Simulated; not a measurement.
# TaC: stress in a strained cell

Aim: deform TaC (zz strain of +2 %) and compute stress, forces and field gradients with LAPW, PAW and all-electron datasets made for the crystal.

Program: an electronic-structure code. Level of theory: DFT PBEsol, scalar-relativistic. These are calculated values, not measurements.

## (1) Starting point

The structure is cubic, space group Fm-3m (No. 225). Conventional cell: a = 4.454 Å, b = 4.454 Å, c = 4.454 Å, α = 90.00°, β = 90.00°, γ = 90.00°. Ta (site symmetry m-3m) has 6 C at 2.23 Å as nearest neighbours. Around C (site symmetry m-3m) lie 6 Ta at 2.23 Å.

As a file:

```cif
data_structure
_symmetry_space_group_name_H-M 'P 1'
_symmetry_Int_Tables_number 1
_cell_length_a 3.1495
_cell_length_b 3.1495
_cell_length_c 3.1495
_cell_angle_alpha 60.000
_cell_angle_beta 60.000
_cell_angle_gamma 60.000
_cell_volume 22.09
loop_
_atom_site_label
_atom_site_type_symbol
_atom_site_fract_x
_atom_site_fract_y
_atom_site_fract_z
_atom_site_occupancy
Ta1 Ta 0.00000 0.00000 0.00000 1
C1 C 0.50000 0.50000 0.50000 1
```

Atoms are numbered in the order of the input: Ta1, C2.

## (2) The deformed structure

Space group Fm-3m before, I4/mmm after.

## (3) Full-potential LAPW

The input, input.yaml:

```yaml
crystal:
  lattice:
    - [0.0, 2.227, 2.27154]
    - [2.227, 0.0, 2.27154]
    - [2.227, 2.227, 0.0]
  atoms:
    - { symbol: Ta, position: [0.0, 0.0, 0.0] }
    - { symbol: C, position: [0.5, 0.5, 0.5] }
kpoints:
  mp_grid: { grid: [13, 13, 13] }
  band_path:
    path:
      - [0.0, 0.0, 0.0]
      - [0.0, 0.5, 0.5]
      - [0.25, 0.75, 0.5]
      - [0.0, 0.5, 0.0]
      - [0.0, 0.0, 0.0]
      - [0.5, 0.5, 0.0]
      - [0.3701460977, 0.6298539023, 0.0]
      - [-0.3701460977, 0.3701460977, 0.0]
      - [0.0, 0.0, 0.0]
    npoints: 5
scf:
  occupations: { method: fermi_dirac, width: 0.08 }
hamiltonian:
  xc: pbesol
  pseudopotentials: { kind: all_electron, lapw: { basis_error: 0.00025 } }
output:
  forces: true
  stress: true
  eigenvalues: true
```

Started as:

```console
> dft run input.yaml --threads 1 --pin off --max-ram 3072MiB --backend cpu --events-out ev --progress --plain --runs-dir out
```

What it wrote:

```text
LAPW: plane waves up to 10.041 Å⁻¹, error target 2.5e-4 eV per atom; small_component_spin mean_spin; C in spheres of 0.919 Å, 6 of its electrons in bands, Dirac shells []; Ta in spheres of 1.308 Å, 43 of its electrons in bands, Dirac shells []
Engine: dft
Pseudopotentials: kind: all_electron
Pseudopotential: Ta, LAPW, valence charge 43, Koelling and Harmon's equation, gaussian nucleus
Pseudopotential: C, LAPW, valence charge 6, Koelling and Harmon's equation, gaussian nucleus
Functional definition: PBEsol
  exchange = pbesol_x
  correlation = pbesol_c
Crystal: 2 atoms, lattice volume = 22.532 Å³
Basis set: ecut = 384.09453033986284 eV, 371 PW (Γ), exchange–correlation at level 2
Bands: 30, of which v1, the nominal top of the filled ones, is band 25 counted from 1 (24 counted from 0)
Symmetry: 16 space group operations
Space group: I4/mmm (ITA 139), of the structure as read, at distance tolerance 2.8e-5 Å
k-points: 196 of 2197
Non-local potential: Ta, projectors of the file, none
Non-local potential: C, projectors of the file, none
Initial density: superposition of atomic densities (chi_scale 0.1, normalization cell, long waves kept (reshape's long-wave potential 0.00 eV rms))
Initial wavefunctions: plane waves of lowest kinetic energy (no species holds an atomic orbital)
Functional: x = pbesol(κ = 0.804, μ = 0.12345679012345678), c = pbesol(β = 0.046)
iter 1 solved again at ethr=1.08e-2 eV; its pass at ethr=1.00e-1 eV (dr2=5.30e0 eV) is discarded
SCF iter   1: F=—  HF=-425479.289813 eV  |F-HF|=—  |Δ(HF+E_count)|=         —  Δρ=1.33e-1  dr2=5.30e0  ethr=1.08e-2  ⟨swp⟩=2.0  Hψ=35612  notcnv=0
preconditioner: auto → Kerker (q_TF=auto, 3.105 Å⁻¹)  [metal: Δε(μ)=0.021 eV  Ē_g=23.198 eV  σ=0.080 eV  W_gap=0.06  n_scr=14 (ndim 8)  ℏωp=42.1 eV  f_vac=0.000  D(μ)=0.63/eV (n_scr^D=0)]
iter 2 solved again at ethr=5.95e-4 eV; its pass at ethr=1.08e-2 eV (dr2=2.92e-1 eV) is discarded
SCF iter   2: F=—  HF=-425477.392854 eV  |F-HF|=—  |Δ(HF+E_count)|=    1.90e0  Δρ=3.24e-2  dr2=2.91e-1  ethr=5.95e-4  ⟨swp⟩=2.0  Hψ=29703  notcnv=0
SCF iter   3: F=—  HF=-425477.362869 eV  |F-HF|=—  |Δ(HF+E_count)|=         —  Δρ=2.81e-2  dr2=2.45e-1  ethr=5.95e-4  ⟨swp⟩=2.0  Hψ=17114  notcnv=0
the basis was enlarged: its passes take 540.6 KiB over the memory plan, 1 of 1 planned eigensolver slots
SCF iter   4: F=—  HF=-425477.354390 eV  |F-HF|=—  |Δ(HF+E_count)|=   8.48e-3  Δρ=1.20e-2  dr2=4.40e-2  ethr=5.00e-4  ⟨swp⟩=2.0  Hψ=15896  notcnv=0
SCF iter   5: F=—  HF=-425477.323825 eV  |F-HF|=—  |Δ(HF+E_count)|=   3.06e-2  Δρ=2.99e-3  dr2=1.47e-3  ethr=8.98e-5  ⟨swp⟩=2.5  Hψ=17717  notcnv=0
SCF iter   6: F=—  HF=-425477.323916 eV  |F-HF|=—  |Δ(HF+E_count)|=   9.09e-5  Δρ=1.11e-3  dr2=3.47e-4  ethr=3.00e-6  ⟨swp⟩=2.0  Hψ=17261  notcnv=0
SCF iter   7: F=—  HF=-425477.323883 eV  |F-HF|=—  |Δ(HF+E_count)|=   3.28e-5  Δρ=3.22e-4  dr2=2.42e-5  ethr=7.08e-7  ⟨swp⟩=2.0  Hψ=17259  notcnv=0
SCF iter   8: F=—  HF=-425477.323883 eV  |F-HF|=—  |Δ(HF+E_count)|=   1.16e-7  Δρ=9.85e-5  dr2=2.19e-6  ethr=4.94e-8  ⟨swp⟩=2.0  Hψ=17259  notcnv=0
SCF iter   9: F=—  HF=-425477.323883 eV  |F-HF|=—  |Δ(HF+E_count)|=   7.43e-7  Δρ=3.86e-5  dr2=3.92e-7  ethr=4.47e-9  ⟨swp⟩=2.6  Hψ=17604  notcnv=0
SCF iter  10: F=-425477.323882 eV  HF=-425477.323882 eV  |F-HF|=2.21e-8  |Δ(HF+E_count)|=   1.12e-7  Δρ=9.88e-6  dr2=2.39e-8  ethr=8.00e-10  ⟨swp⟩=2.6  Hψ=17603  notcnv=0
SCF 1 converged in 10 iterations: F = -425477.323882 eV  dr2 = 2.39e-8
NSCF: frozen V_eff on 41 k-points
SCF converged after 10 iterations
Free energy (F): -425477.323882 eV
Harris-Foulkes:  -425477.323882 eV  (|F-HF|=2.21e-8)
Internal energy: -425477.312562 eV  (E = F + TS)
E sigma→0 (E₀):  -425477.318222 eV
Entropy (-TS):   -0.011320 eV (-5.660 meV/atom)
Fermi energy:    24.481144 eV
--- Per-component energies (eV) ---
  E_band       = -4569.602129
  E_kinetic    = 474778.684849
  E_xc         = -8639.731931
  E_electrostatic = -891616.265480  (all electrons and nuclei)
  E_smearing   = -0.011320  (= −TS)
  E_closure    = 0.000000  (closes the sum)
  E_atoms      = -425455.876864  (free atoms, spherical and without spin; not in F)
  Σ components = -425477.323882   (vs F -425477.323882, Δ=0.00e0)
  Basis errors (estimates in eV, not in F): energy 9.2e-5 per atom: plane waves 8.1e-5 (4.6e-5 summed), levels above the bands 5.2e-56, relativity 5.5e-9, radial functions 1.0e-5, core shells 2.3e-7; eigenvalues (radial functions only) 8.7e-7; not estimated: angular momenta, meshes, grids; target (lapw.basis_error) 2.5e-4; muffin-tin radii C 0.919 Å, Ta 1.308 Å
--- Forces (eV/Å), atoms counted from 1 ---
  atom   1  Ta     0.00000000    -0.00000000    -0.00000000
  atom   2  C     -0.00000000    -0.00000000     0.00000000
  max |Σ_I F_I| component: 9.56e-30 eV/Å
--- Stress (GPa, compression-positive) ---
       -5.363546       0.000000      -0.000000
        0.000000      -5.363546      -0.000000
       -0.000000      -0.000000     -17.235349
  P = ⅓ Tr σ = -9.3208 GPa (-93.208 kbar)
--- Band table (eV; the first three rows and the last of 196) ---
  k-point 0: bands = ["-371.2048", "-371.1944", "-371.1944", "-240.1202", "-192.9803", "-192.9803", "-192.9794", "-192.9724", "-192.9676", "-44.2686", "-10.5593", "-10.5406", "-10.5406", "3.9221", "3.9266", "3.9310", "3.9310", "3.9720", "3.9735", "3.9735", "9.8335", "22.9975", "23.2260", "23.2260", "23.9670", "24.0675", "24.0675", "24.9391", "25.2183", "30.8457"]
  k-point 1: bands = ["-371.2048", "-371.1944", "-371.1944", "-240.1202", "-192.9803", "-192.9803", "-192.9794", "-192.9724", "-192.9676", "-44.2662", "-10.5895", "-10.5559", "-10.5441", "3.9229", "3.9279", "3.9313", "3.9325", "3.9705", "3.9715", "3.9733", "9.9966", "22.3460", "22.6673", "22.8177", "23.6034", "23.6772", "24.4783", "26.0745", "26.3381", "31.1722"]
  k-point 2: bands = ["-371.2048", "-371.1944", "-371.1944", "-240.1202", "-192.9803", "-192.9803", "-192.9794", "-192.9724", "-192.9676", "-44.2594", "-10.6992", "-10.5708", "-10.5538", "3.9231", "3.9316", "3.9339", "3.9366", "3.9660", "3.9662", "3.9736", "10.4676", "21.0457", "21.5957", "21.7081", "23.9574", "24.0251", "24.9271", "27.7375", "28.0388", "31.9622"]
  k-point 195: bands = ["-371.2048", "-371.1944", "-371.1944", "-240.1202", "-192.9803", "-192.9803", "-192.9794", "-192.9724", "-192.9676", "-44.2144", "-11.1409", "-10.7813", "-10.7561", "3.9398", "3.9457", "3.9470", "3.9473", "3.9532", "3.9552", "3.9572", "12.0009", "19.6947", "19.9180", "22.4518", "22.8490", "27.5309", "28.3594", "28.4586", "30.9250", "32.6853"]
```

Run time: 60 s. Hardware: 1 thread of Intel Xeon Platinum 8488C (Sapphire Rapids), shared host; peak memory 0.83 GiB.

This run gives: pressure -9.32 GPa; no gap.

## (4) PAW with frozen cores

The input, input.yaml:

```yaml
crystal:
  lattice:
    - [0.0, 2.227, 2.27154]
    - [2.227, 0.0, 2.27154]
    - [2.227, 2.227, 0.0]
  atoms:
    - { symbol: Ta, position: [0.0, 0.0, 0.0] }
    - { symbol: C, position: [0.5, 0.5, 0.5] }
kpoints:
  mp_grid: { grid: [13, 13, 13] }
scf:
  occupations: { method: fermi_dirac, width: 0.08 }
hamiltonian:
  xc: pbesol
  pseudopotentials: { kind: paw }
output:
  forces: true
  stress: true
  eigenvalues: true
  efg: { contact_densities: true }
```

Started as:

```console
> dft run input.yaml --threads 1 --pin off --max-ram 3072MiB --backend cpu --events-out ev --progress --plain --runs-dir out
```

What it wrote:

```text
Ta: output.efg is read without spin–orbit coupling, which moves field gradients at and beside such atoms by some per cent and up to a factor of two; PAW files take it under magnetization.noncollinear and magnetization.spin_orbit
[... 1 set-up line as earlier in the session ...]
Pseudopotentials: kind: paw
Pseudopotential: Ta, paw, valence charge 13, recommended cutoff 420 eV (normal)
Pseudopotential: C, paw, valence charge 4, recommended cutoff 420 eV (normal)
[... 3 set-up lines as earlier in the session ...]
Crystal: 2 atoms, lattice volume = 22.532 Å³
Basis set: ecut = 420 eV, 443 PW (Γ), exchange–correlation on 48×48×48 points (8 copies of the dense FFT grid, shifted against one another)
Bands: 13, of which v1, the nominal top of the filled ones, is band 9 counted from 1 (8 counted from 0)
[... 2 set-up lines as earlier in the session ...]
k-points: 196 of 2197
Non-local potential: Ta, projectors of the file, l = 0: 3, l = 1: 2, l = 2: 2, l = 3: 1
Non-local potential: C, projectors of the file, l = 0: 2, l = 1: 2, l = 2: 1
PAW form: soft (Blöchl's): semilocal exchange-correlation on the pseudo side does not see the compensation charge
PAW frozen core: Ta, regenerated for the run's functional, and the local potential with it (the file was generated under x = pbe(κ = 0.804, μ = 0.2195149727645171), c = pbe(β = 0.06672455060314922))
PAW frozen core: C, regenerated for the run's functional, and the local potential with it (the file was generated under x = pbe(κ = 0.804, μ = 0.2195149727645171), c = pbe(β = 0.06672455060314922))
PAW one-centre angular grid: Ta, 590 points (default); XC on 64 Gauss nodes
PAW one-centre angular grid: C, 110 points (default); XC on 64 Gauss nodes
Initial density: superposition of atomic densities (neutral atoms: chi_scale 0, normalization atom), corrected by the library's trained network
Initial wavefunctions: pseudopotential atomic-orbital guess
[... 1 set-up line as earlier in the session ...]
SCF iter   1: F=—  HF=-10054.526948 eV  |F-HF|=—  |Δ(HF+E_count)|=         —  Δρ=8.33e-3  dr2=1.89e-2  ethr=1.77e-3  ⟨swp⟩=5.8  Hψ=13446  notcnv=0
preconditioner: auto → none  [metal: Δε(μ)=0.029 eV  Ē_g=10.102 eV  σ=0.080 eV  W_gap=0.09  n_scr=8 (ndim 8)  ℏωp=23.5 eV  f_vac=0.000  D(μ)=0.53/eV (n_scr^D=0)  sad-step TF]
SCF iter   2: F=—  HF=-10054.524336 eV  |F-HF|=—  |Δ(HF+E_count)|=   2.61e-3  Δρ=5.40e-3  dr2=8.42e-3  ethr=1.11e-4  ⟨swp⟩=1.0  Hψ=4116  notcnv=0
SCF iter   3: F=—  HF=-10054.522403 eV  |F-HF|=—  |Δ(HF+E_count)|=   1.93e-3  Δρ=6.10e-4  dr2=4.75e-5  ethr=4.95e-5  ⟨swp⟩=2.1  Hψ=3166  notcnv=0
SCF iter   4: F=—  HF=-10054.522377 eV  |F-HF|=—  |Δ(HF+E_count)|=   2.57e-5  Δρ=1.35e-4  dr2=2.51e-6  ethr=2.80e-7  ⟨swp⟩=2.5  Hψ=4223  notcnv=0
iter 5 did not close the SCF: its close was put off for the readings that it lacked (scf_convergence_deferred on its scf_iter line)
SCF iter   5: F=-10054.522377 eV  HF=-10054.522377 eV  |F-HF|=5.25e-8  |Δ(HF+E_count)|=   6.42e-7  Δρ=1.88e-5  dr2=6.99e-8  ethr=1.48e-8  ⟨swp⟩=2.2  Hψ=3443  notcnv=0
SCF iter   6: F=-10054.522377 eV  HF=-10054.522377 eV  |F-HF|=5.22e-10  |Δ(HF+E_count)|=   1.58e-8  Δρ=3.11e-6  dr2=8.66e-10  ethr=4.11e-10  ⟨swp⟩=2.6  Hψ=8746  notcnv=0
SCF 1 converged in 6 iterations: F = -10054.522377 eV  dr2 = 8.66e-10
SCF converged after 6 iterations
Free energy (F): -10054.522377 eV
Harris-Foulkes:  -10054.522377 eV  (|F-HF|=5.22e-10)
Internal energy: -10054.511087 eV  (E = F + TS)
E sigma→0 (E₀):  -10054.516732 eV
Entropy (-TS):   -0.011289 eV (-5.645 meV/atom)
Fermi energy:    19.466666 eV
--- Per-component energies (eV) ---
  E_band       = -72.934048
  E_kinetic    = 455.184504
  E_local      = -566.814354  (includes V_loc(G=0)·N_el)
  E_nonlocal   = 43.387762
  E_hartree    = 190.943463
  E_xc         = -265.777578
  E_vxc        = -264.570302  (∫ρ·V_xc dr)
  E_paw        = -8367.724483  (= ΣΔE_a)
  E_vpaw       = -122.008478  (= ΣTr[D̂ρ^β])
  E_aug_tail   = 0.000156  (compensation charges beyond the density's cutoff)
  E_ewald      = -1543.945305
  E_core_change = 0.234747  (= ΣΔE_core)
  E_smearing   = -0.011289  (= −TS)
  E_closure    = 0.000000  (closes the sum)
  Σ components = -10054.522377   (vs F -10054.522377, Δ=0.00e0)
--- Forces (eV/Å), atoms counted from 1 ---
  atom   1  Ta     0.00000000     0.00000000    -0.00000000
  atom   2  C     -0.00000000    -0.00000000    -0.00000000
  max |Σ_I F_I| component: 4.93e-30 eV/Å
--- Stress (GPa, compression-positive) ---
       -5.257305       0.000000      -0.000000
        0.000000      -5.257305      -0.000000
       -0.000000      -0.000000     -17.220347
  P = ⅓ Tr σ = -9.2450 GPa (-92.450 kbar)
--- PAW observables at the nuclei: V_zz in 10²¹ V/m², potentials from the cell's mean, atoms counted from 1 ---
  atom   1  Ta V_zz =    +9.521386   η = 0.0000   by run symmetry: allowed
            electrostatic potential = -14499.805337 V   contact ρ = 8144135.585530 e/Å³
  atom   2  C  V_zz =    +0.354024   η = 0.0000   by run symmetry: allowed
            electrostatic potential = -429.906548 V   contact ρ = 861.317871 e/Å³
--- Band table (eV; the first three rows and the last of 196) ---
  k-point 0: bands = ["-49.2784", "-15.5667", "-15.5469", "-15.5469", "4.8211", "17.9847", "18.2127", "18.2127", "18.9478", "19.0481", "19.0481", "19.9287", "20.2090"]
  k-point 1: bands = ["-49.2760", "-15.5965", "-15.5626", "-15.5504", "4.9834", "17.3289", "17.6507", "17.8010", "18.5893", "18.6631", "19.4623", "21.0628", "21.3273"]
  k-point 2: bands = ["-49.2692", "-15.7059", "-15.5777", "-15.5600", "5.4521", "16.0253", "16.5775", "16.6901", "18.9442", "19.0118", "19.9119", "22.7269", "23.0291"]
  k-point 195: bands = ["-49.2241", "-16.1482", "-15.7871", "-15.7618", "6.9832", "14.6717", "14.9023", "17.4306", "17.8281", "22.5213", "23.3461", "23.4454", "25.9158"]
```

Wall time 4.2 s (1 thread of Intel Xeon Platinum 8488C (Sapphire Rapids), shared host); peak memory 0.44 GiB.

Read from it: pressure -9.24 GPa; no gap; Vzz Ta1 9.52 (η = 0.00), C2 0.35 (η = 0.00) (10²¹ V/m²).

(Continued in part 2 of 2.)
